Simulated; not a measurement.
# Al3C4: from a guess to a relaxed structure, part 3 of 3

Where does this trial cell of Al3C4 go when cell and atoms are let free?

DFT PBE, scalar-relativistic, plane waves, PAW. Earlier steps stand in the parts before.

## Step 6: Full relaxation

The end of the coarse run is made exact in the group found at a tolerance of 0.06 Å and reduced to its primitive cell.

File input.yaml:

```yaml
crystal:
  lattice:
    - [4.8124053443, 0.0, 0.0]
    - [0.0, 4.8124053443, 0.0]
    - [0.0, 0.0, 4.8124053443]
  atoms:
    - { symbol: Al, position: [0.0, 0.0, 0.5] }
    - { symbol: Al, position: [0.5, 0.0, 0.0] }
    - { symbol: Al, position: [0.0, 0.5, 0.0] }
    - { symbol: C, position: [0.8126088489, 0.8126088489, 0.8126088489] }
    - { symbol: C, position: [0.1873911511, 0.1873911511, 0.8126088489] }
    - { symbol: C, position: [0.1873911511, 0.8126088489, 0.1873911511] }
    - { symbol: C, position: [0.8126088489, 0.1873911511, 0.1873911511] }
basis:
  ecutwfc: 420
kpoints:
  mp_grid: { grid: [8, 8, 8] }
hamiltonian:
  xc: pbe
scf:
  occupations: { method: gaussian, width: 0.1 }
output:
  forces: true
  stress: true
  eigenvalues: true
  write_density: true
  write_potential: true
  elf: true
  volumetric_format: npy
relax:
  adjacent_minimum: "off"
  f_tol: 0.01
  max_steps: 80
  cell: { stress_tol: 0.05 }
```

Run with:

```
dft run input.yaml --threads 1 --pin off --max-ram 2560MiB --backend cpu --events-out ev --progress --plain --runs-dir out
```

The log of the run:

```text
Warning: RAYON_NUM_THREADS=1 ignored (pool sized by the plan → 1); use --threads N
Engine: dft, aarch64-unknown-linux-gnu
Pseudopotentials: kind: paw
Pseudopotential: Al, paw, valence charge 3, recommended cutoff 420 eV (normal), Al.paw
Pseudopotential: C, paw, valence charge 4, recommended cutoff 420 eV (normal), C.paw
Functional definition: PBE
  parameter kappa = 0.804
  parameter beta = 0.06672455060314922
  exchange = pbe_x(kappa = kappa, mu = beta*pi^2/3)
  correlation = pbe_c(beta = beta)
Crystal: 7 atoms, lattice volume = 111.452 Å³
Basis set: ecut = 420 eV, 2109 PW (Γ), exchange–correlation on 72×72×72 points (8 copies of the dense FFT grid, shifted against one another)
Bands: 20, of which v1, the nominal top of the filled ones, is band 13 counted from 1 (12 counted from 0)
Symmetry: 24 space group operations
Space group: P-43m (ITA 215), of the structure as read, at distance tolerance 4.8e-5 Å
k-points: 35 of 512 (time reversal used)
Non-local potential: Al, projectors of the file, l = 0: 2, l = 1: 2, l = 2: 1
Non-local potential: C, projectors of the file, l = 0: 2, l = 1: 2, l = 2: 1
PAW form: soft (Blöchl's): semilocal exchange-correlation on the pseudo side does not see the compensation charge
PAW one-centre angular grid: Al, 110 points (default); XC on 64 Gauss nodes
PAW one-centre angular grid: C, 110 points (default); XC on 64 Gauss nodes
Initial density: superposition of atomic densities (neutral atoms: chi_scale 0, normalization atom), corrected by the library's trained network
Initial wavefunctions: pseudopotential atomic-orbital guess
Functional: x = pbe(κ = 0.804, μ = 0.2195149727645171), c = pbe(β = 0.06672455060314922)
SCF iter   1: F=—  HF=-2607.209136 eV  |F-HF|=—  |Δ(HF+E_count)|=         —  Δρ=7.70e-3  dr2=5.10e-2  ethr=1.77e-3  ⟨swp⟩=6.1  Hψ=3930  notcnv=0
preconditioner: auto → LDOS  [metal: Δε(μ)=0.016 eV  Ē_g=8.684 eV  σ=0.100 eV  W_gap=0.09  n_scr=18 (ndim 8)  ℏωp=17.6 eV  f_vac=0.024  D(μ)=3.39/eV (n_scr^D=26)  β→1.0]
SCF iter   2: F=—  HF=-2607.205643 eV  |F-HF|=—  |Δ(HF+E_count)|=   3.49e-3  Δρ=2.15e-3  dr2=9.79e-3  ethr=2.04e-4  ⟨swp⟩=2.9  Hψ=1577  notcnv=0  defer=80
SCF iter   3: F=—  HF=-2607.203782 eV  |F-HF|=—  |Δ(HF+E_count)|=   1.86e-3  Δρ=1.38e-3  dr2=2.93e-3  ethr=3.91e-5  ⟨swp⟩=2.0  Hψ=976  notcnv=0  defer=80
SCF iter   4: F=—  HF=-2607.203176 eV  |F-HF|=—  |Δ(HF+E_count)|=   6.06e-4  Δρ=5.15e-4  dr2=4.44e-4  ethr=1.17e-5  ⟨swp⟩=2.1  Hψ=958  notcnv=0  defer=80
SCF iter   5: F=—  HF=-2607.203053 eV  |F-HF|=—  |Δ(HF+E_count)|=   1.23e-4  Δρ=1.22e-4  dr2=2.20e-5  ethr=1.78e-6  ⟨swp⟩=2.7  Hψ=984  notcnv=0  defer=80
SCF iter   6: F=—  HF=-2607.203062 eV  |F-HF|=—  |Δ(HF+E_count)|=   8.31e-6  Δρ=1.42e-5  dr2=2.75e-7  ethr=8.79e-8  ⟨swp⟩=2.9  Hψ=1178  notcnv=0  defer=80
SCF iter   7: F=-2607.203062 eV  HF=-2607.203062 eV  |F-HF|=8.66e-10  |Δ(HF+E_count)|=   6.73e-8  Δρ=9.29e-7  dr2=1.46e-9  ethr=4.00e-10  ⟨swp⟩=13.1  Hψ=5012  notcnv=0
SCF 1 converged in 7 iterations: F = -2607.203062 eV  dr2 = 1.46e-9
relax step   1: F+E_penalty+E_count = -2607.20306174 eV  Δ(F+E_penalty+E_count) = +0.000e0 eV  max|allowed force component| = 2.169e-4 eV/Å  Δτ_max = 0.0000 Å  P = +0.197 GPa  Ω = 111.452 Å³  (7 SCF iters, dr2 threshold 1.00e-7 eV, accepted)
Crystal: 7 atoms, lattice volume = 111.582 Å³
Initial density: handed on by an earlier stage of this run
Initial wavefunctions: those handed on with the density
iter 1 solved again at ethr=1.12e-7 eV; its pass at ethr=3.10e-3 eV (dr2=2.80e-5 eV) is discarded
SCF iter   1: F=—  HF=-2607.202999 eV  |F-HF|=—  |Δ(HF+E_count)|=         —  Δρ=1.85e-4  dr2=2.92e-5  ethr=1.12e-7  ⟨swp⟩=1.0  Hψ=3388  notcnv=0
preconditioner: auto → LDOS  [metal: Δε(μ)=0.016 eV  Ē_g=8.665 eV  σ=0.100 eV  W_gap=0.09  n_scr=18 (ndim 8)  ℏωp=17.6 eV  f_vac=0.051  D(μ)=3.37/eV (n_scr^D=26)  β→1.0]
SCF iter   2: F=—  HF=-2607.203006 eV  |F-HF|=—  |Δ(HF+E_count)|=   7.52e-6  Δρ=5.46e-5  dr2=4.57e-6  ethr=1.12e-7  ⟨swp⟩=2.1  Hψ=1096  notcnv=0
SCF iter   3: F=—  HF=-2607.203006 eV  |F-HF|=—  |Δ(HF+E_count)|=   4.33e-7  Δρ=3.26e-5  dr2=1.61e-6  ethr=1.83e-8  ⟨swp⟩=2.0  Hψ=997  notcnv=0
SCF iter   4: F=—  HF=-2607.203006 eV  |F-HF|=—  |Δ(HF+E_count)|=   3.46e-7  Δρ=1.26e-5  dr2=2.25e-7  ethr=6.43e-9  ⟨swp⟩=2.1  Hψ=1082  notcnv=0
SCF iter   5: F=-2607.203005 eV  HF=-2607.203005 eV  |F-HF|=9.14e-9  |Δ(HF+E_count)|=   6.06e-8  Δρ=3.27e-6  dr2=1.38e-8  ethr=3.86e-10  ⟨swp⟩=7.9  Hψ=3666  notcnv=0
SCF 2 converged in 5 iterations: F = -2607.203005 eV  dr2 = 1.38e-8
relax step   2: F+E_penalty+E_count = -2607.20300549 eV  Δ(F+E_penalty+E_count) = +5.625e-5 eV  max|allowed force component| = 8.829e-4 eV/Å  Δτ_max = 0.0007 Å  P = +0.080 GPa  Ω = 111.582 Å³  energy of the carried Pulay correction = -1.674e-4 eV  (5 SCF iters, dr2 threshold 9.66e-8 eV, accepted)
Crystal: 7 atoms, lattice volume = 111.665 Å³
iter 1 solved again at ethr=5.17e-8 eV; its pass at ethr=3.10e-3 eV (dr2=1.29e-5 eV) is discarded
SCF iter   1: F=—  HF=-2607.202910 eV  |F-HF|=—  |Δ(HF+E_count)|=         —  Δρ=9.86e-5  dr2=1.35e-5  ethr=5.17e-8  ⟨swp⟩=1.0  Hψ=3384  notcnv=0
preconditioner: auto → LDOS  [metal: Δε(μ)=0.016 eV  Ē_g=8.662 eV  σ=0.100 eV  W_gap=0.09  n_scr=18 (ndim 8)  ℏωp=17.6 eV  f_vac=0.051  D(μ)=3.37/eV (n_scr^D=26)  β→1.0]
SCF iter   2: F=—  HF=-2607.202920 eV  |F-HF|=—  |Δ(HF+E_count)|=   9.58e-6  Δρ=2.32e-5  dr2=4.48e-7  ethr=5.17e-8  ⟨swp⟩=2.3  Hψ=1065  notcnv=0
SCF iter   3: F=—  HF=-2607.202920 eV  |F-HF|=—  |Δ(HF+E_count)|=   3.23e-7  Δρ=1.12e-5  dr2=1.74e-7  ethr=6.40e-11  ⟨swp⟩=9.5  Hψ=4758  notcnv=0
SCF iter   4: F=—  HF=-2607.202920 eV  |F-HF|=—  |Δ(HF+E_count)|=   3.92e-8  Δρ=4.36e-6  dr2=2.03e-8  ethr=6.95e-10  ⟨swp⟩=2.0  Hψ=1006  notcnv=0
SCF iter   5: F=-2607.202920 eV  HF=-2607.202920 eV  |F-HF|=2.81e-10  |Δ(HF+E_count)|=  6.44e-10  Δρ=1.07e-6  dr2=1.11e-9  ethr=6.40e-11  ⟨swp⟩=7.0  Hψ=3366  notcnv=0
SCF 3 converged in 5 iterations: F = -2607.202920 eV  dr2 = 1.11e-9
relax step   3: F+E_penalty+E_count = -2607.20292034 eV  Δ(F+E_penalty+E_count) = +8.514e-5 eV  max|allowed force component| = 6.715e-4 eV/Å  Δτ_max = 0.0001 Å  P = +0.004 GPa  Ω = 111.665 Å³  energy of the carried Pulay correction = -2.736e-4 eV  (5 SCF iters, dr2 threshold 1.60e-8 eV, accepted)
Initial wavefunctions: pseudopotential atomic-orbital guess (no wavefunctions were taken with the density)
iter 1 solved again at ethr=1.28e-7 eV; its pass at ethr=3.10e-3 eV (dr2=3.20e-5 eV) is discarded
SCF iter   1: F=—  HF=-2607.203133 eV  |F-HF|=—  |Δ(HF+E_count)|=         —  Δρ=5.92e-6  dr2=5.85e-9  ethr=1.28e-7  ⟨swp⟩=3.1  Hψ=5808  notcnv=0
eigensolver tolerance schedule: the retry pair's looser diagonalisation over-reported the residual by 5464.98 of it (diagonalisation noise at 0.29 of the residual, at the tolerance the schedule requests for it); recorded, not acted on — ethr = c·dr2/N_el stays at c = 1.0e-1
SCF iter   2: F=—  HF=-2607.203150 eV  |F-HF|=—  |Δ(HF+E_count)|=   1.68e-5  Δρ=1.49e-6  dr2=2.66e-9  ethr=2.34e-11  ⟨swp⟩=3.0  Hψ=1560  notcnv=0
SCF iter   3: F=—  HF=-2607.203150 eV  |F-HF|=—  |Δ(HF+E_count)|=  6.76e-10  Δρ=6.12e-7  dr2=3.03e-10  ethr=1.06e-11  ⟨swp⟩=2.0  Hψ=1006  notcnv=0
SCF iter   4: F=-2607.203150 eV  HF=-2607.203150 eV  |F-HF|=1.73e-11  |Δ(HF+E_count)|=  4.10e-10  Δρ=1.67e-7  dr2=1.65e-11  ethr=1.00e-12  ⟨swp⟩=7.5  Hψ=3629  notcnv=0
SCF 4 converged in 4 iterations: F = -2607.203150 eV  dr2 = 1.65e-11
relax step   4: F+E_penalty+E_count = -2607.20315023 eV  Δ(F+E_penalty+E_count) = -2.299e-4 eV  max|allowed force component| = 6.538e-4 eV/Å  Δτ_max = 0.0000 Å  P = +0.007 GPa  Ω = 111.665 Å³  stress off target by 7.38e-3 GPa  SCF on the basis re-selected at this cell (its energy is not comparable with the rows above)  (4 SCF iters)
basis re-selected at this cell: Δ(F+E_penalty+E_count) = -2.299e-4 eV, ΔP = +0.004 GPa vs the last step (what re-selecting the basis moved, of the pressure what is left beyond the Pulay correction that the steps carried, after the strain that the cell walked since its last selection, with what the two solves' SCF thresholds leave and, on support functions, any second-order correction that the steps lacked; it is no measure of the basis error at this ecutwfc). This SCF's stress stands 7.38e-3 GPa from its target on what of the cell is left free (relax.cell.stress_tol is 5.00e-2 GPa) and its largest allowed force component is 6.54e-4 eV/Å (relax.f_tol is 1.00e-2 eV/Å): within both
SCF converged after 4 iterations
Free energy (F): -2607.203150 eV
Harris-Foulkes:  -2607.203150 eV  (|F-HF|=1.73e-11)
Internal energy: -2607.186280 eV  (E = F + TS)
E sigma→0 (E₀):  -2607.194715 eV
Entropy (-TS):   -0.016870 eV (-2.410 meV/atom)
Fermi energy:    3.481051 eV
--- Per-component energies (eV) ---
  E_band       = -32.622958
  E_kinetic    = 407.577349
  E_local      = -692.802923  (includes V_loc(G=0)·N_el)
  E_nonlocal   = 141.879134
  E_hartree    = 231.009054
  E_xc         = -305.679692
  E_vxc        = -316.870189  (∫ρ·V_xc dr)
  E_paw        = -1796.913049  (= ΣΔE_a)
  E_vpaw       = -34.424482  (= ΣTr[D̂ρ^β])
  E_aug_tail   = 0.000012  (compensation charges beyond the density's cutoff)
  E_ewald      = -592.256165
  E_smearing   = -0.016870  (= −TS)
  E_closure    = -0.000000  (closes the sum)
  Σ components = -2607.203150   (vs F -2607.203150, Δ=0.00e0)
--- Forces (eV/Å), atoms counted from 1 ---
  atom   1  Al     0.00000000     0.00000000    -0.00000000
  atom   2  Al     0.00000000     0.00000000    -0.00000000
  atom   3  Al     0.00000000     0.00000000    -0.00000000
  atom   4  C     -0.00065376    -0.00065376    -0.00065376
  atom   5  C      0.00065376     0.00065376    -0.00065376
  atom   6  C      0.00065376    -0.00065376     0.00065376
  atom   7  C     -0.00065376     0.00065376     0.00065376
  max |Σ_I F_I| component: 9.12e-17 eV/Å
--- Stress (GPa, compression-positive) ---
        0.007384      -0.000000       0.000000
       -0.000000       0.007384       0.000000
        0.000000       0.000000       0.007384
  P = ⅓ Tr σ = 0.0074 GPa (0.074 kbar)
--- Band table (eV; the first three rows and the last of 35) ---
  k-point 0: bands = ["-9.0565", "-5.2885", "-5.2885", "-5.2885", "-1.2928", "-1.2928", "0.3517", "1.5280", "1.5280", "1.5280", "2.6012", "2.6012", "2.6012", "5.3555", "5.3555", "5.3555", "8.5513", "8.6044", "8.6044", "8.6044"]
  k-point 1: bands = ["-9.0060", "-5.4749", "-5.2768", "-5.2768", "-1.2553", "-1.0989", "0.4230", "1.3462", "1.3462", "1.5201", "2.4889", "2.7216", "2.7216", "5.1233", "5.4297", "5.4297", "8.2875", "8.7105", "8.7105", "9.0032"]
  k-point 2: bands = ["-8.8697", "-5.8930", "-5.2481", "-5.2481", "-1.1580", "-0.6705", "0.5741", "1.0115", "1.0115", "1.5506", "2.2226", "2.9174", "2.9174", "4.5853", "5.5748", "5.5748", "8.2117", "9.0527", "9.0527", "9.4166"]
  k-point 34: bands = ["-7.7189", "-6.1130", "-6.1130", "-6.1130", "-1.2454", "-1.2454", "-1.2454", "1.3228", "2.0621", "2.0621", "3.7365", "3.7365", "3.7365", "5.2352", "5.2352", "5.2352", "9.5513", "9.5513", "9.5513", "9.5900"]
--- Relaxed structure (3 steps of the walk, 3 accepted, 1 SCFs on fresh bases) ---
  F+E_penalty+E_count = -2607.20315023 eV   max|allowed force component| = 6.538e-4 eV/Å   (the final SCF, on the basis selected at the relaxed cell)
  cell:  # Å, volume = 111.6654 Å³
    - [4.815479502715991, 2.8086478355647186e-35, 8.024708101613483e-34]
    - [-5.216060266048763e-35, 4.815479502715991, 7.783966858565077e-34]
    - [7.864213939581212e-34, 7.783966858565077e-34, 4.815479502715991]
  atoms:
    - { symbol: Al, position: [-1.2069278268315308e-21, -4.4254020317162946e-21, 0.5] }
    - { symbol: Al, position: [0.5, -4.42540203171644e-21, -2.4138556536634134e-21] }
    - { symbol: Al, position: [-1.206927826831611e-21, 0.5, -2.4138556536635586e-21] }
    - { symbol: C, position: [0.8127041853610751, 0.8127041853610751, 0.8127041853610751] }
    - { symbol: C, position: [0.1872958146389248, 0.1872958146389248, 0.8127041853610751] }
    - { symbol: C, position: [0.1872958146389248, 0.8127041853610751, 0.1872958146389248] }
    - { symbol: C, position: [0.8127041853610751, 0.1872958146389248, 0.1872958146389248] }
```

It took 65 s on 1 thread of Arm Neoverse N1, shared host; peak memory 0.35 GiB.

The steps of the relaxation:

| step | E - E(step 1) (eV/cell) | largest force component (eV/Å) | pressure (GPa) | volume (Å³) |
| --- | --- | --- | --- | --- |
| 1 | 0.0000 | 0.0002 | 0.20 | 111.45 |
| 2 | 0.0001 | 0.0009 | 0.08 | 111.58 |
| 3 | 0.0001 | 0.0007 | 0.00 | 111.67 |
| 4 | -0.0001 | 0.0007 | 0.01 | 111.67 |

Step 1 is the start. Step 4 repeats the geometry before it on a plane-wave basis chosen anew for that cell, so its energy need not be comparable with the rows above.

|  | before | after | change |
| --- | --- | --- | --- |
| a (Å) | 4.812 | 4.815 | +0.1 % |
| b (Å) | 4.812 | 4.815 | +0.1 % |
| c (Å) | 4.812 | 4.815 | +0.1 % |
| volume (Å³/atom) | 15.92 | 15.95 | +0.2 % |
| shortest distance (Å) | 1.972 | 1.973 | +0.1 % |
| space group (0.01 Å) | P-43m | P-43m | same |

Forces and stress were held to the start's 24 operations: a distortion of lower symmetry was not tested.

Density in a lattice plane of the grid's cell (edges 4.82 and 4.82 Å, at 0.187 of the third edge), which holds C.

Ten even steps from '0' (0.02 e/Å³) to '9' (1.77 e/Å³):
```
122345432211000011111111
124578864211000000000001
235789975311000000000001
247999974210000000000001
246998753210000000000001
235676532100000000000001
123443211000000000000001
112221100000000000000000
011111000000000000000000
000000000000000000000000
000000000000000000011111
100000000000000000112221
110000000000000011234432
210000000000000123567653
210000000000001235789964
210000000000001247999974
210000000000011357998753
110000000000011246887542
111111111000011223454322
111122221110001112222111
```
Columns run along the first of these edges and rows up along the second, over one cell in 24 and 20 even steps from the bottom left corner. Atoms in the plane (fractional): C at (0.19, 0.81), C at (0.81, 0.19).

ELF in the same plane.

Ten even steps from '0' (0.01) to '9' (0.92):
```
456778999985223455554333
566556899997422222221123
676312699997521111100124
787401479987421000000125
899754578876310000000136
899998777764210000000136
899999876542100000001136
789999865321000000001124
357887653200000001122222
223454321000000012345432
322222110000000235678875
742110000000012356899998
863110000000124567899999
863100000001246777789999
863100000001367887545799
752100000012478997410478
642100111112579999621367
532112222222479999865566
433345555432258999987765
334567888753235788876543
```
Columns run along the first of these edges and rows up along the second, over one cell in 24 and 20 even steps from the bottom left corner. Atoms in the plane (fractional): C at (0.19, 0.81), C at (0.81, 0.19).

Both are smooth fields of the valence electrons: close to the nuclei they are not physical.

Outside the cores ELF peaks at 0.94 on the C–Al line, 0.9 Å from C.

## Step 7: Outcome

The summary covers parts 1 to 3. Changes of volume or cell count from the first structure of part 1.

| quantity | value |
| --- | --- |
| symmetry at the end (tolerance 0.05 Å) | space group P-43m (No. 215) |
| conventional cell | a = 4.815 Å, b = 4.815 Å, c = 4.815 Å, α = 90.00°, β = 90.00°, γ = 90.00° |
| volume | 15.95 Å³/atom |
| energy over the elements | +1.30 eV/atom |
| gap on the mesh | none (metal) |

**Reading.** The space group P-43m (No. 215) is kept, and the volume per atom grows by 7.0 % from the first guess. With a positive formation energy it can't be a ground state. No finished test with a distortion of lower symmetry is shown, so the end may be a saddle point. Other magnetic orders were not searched.
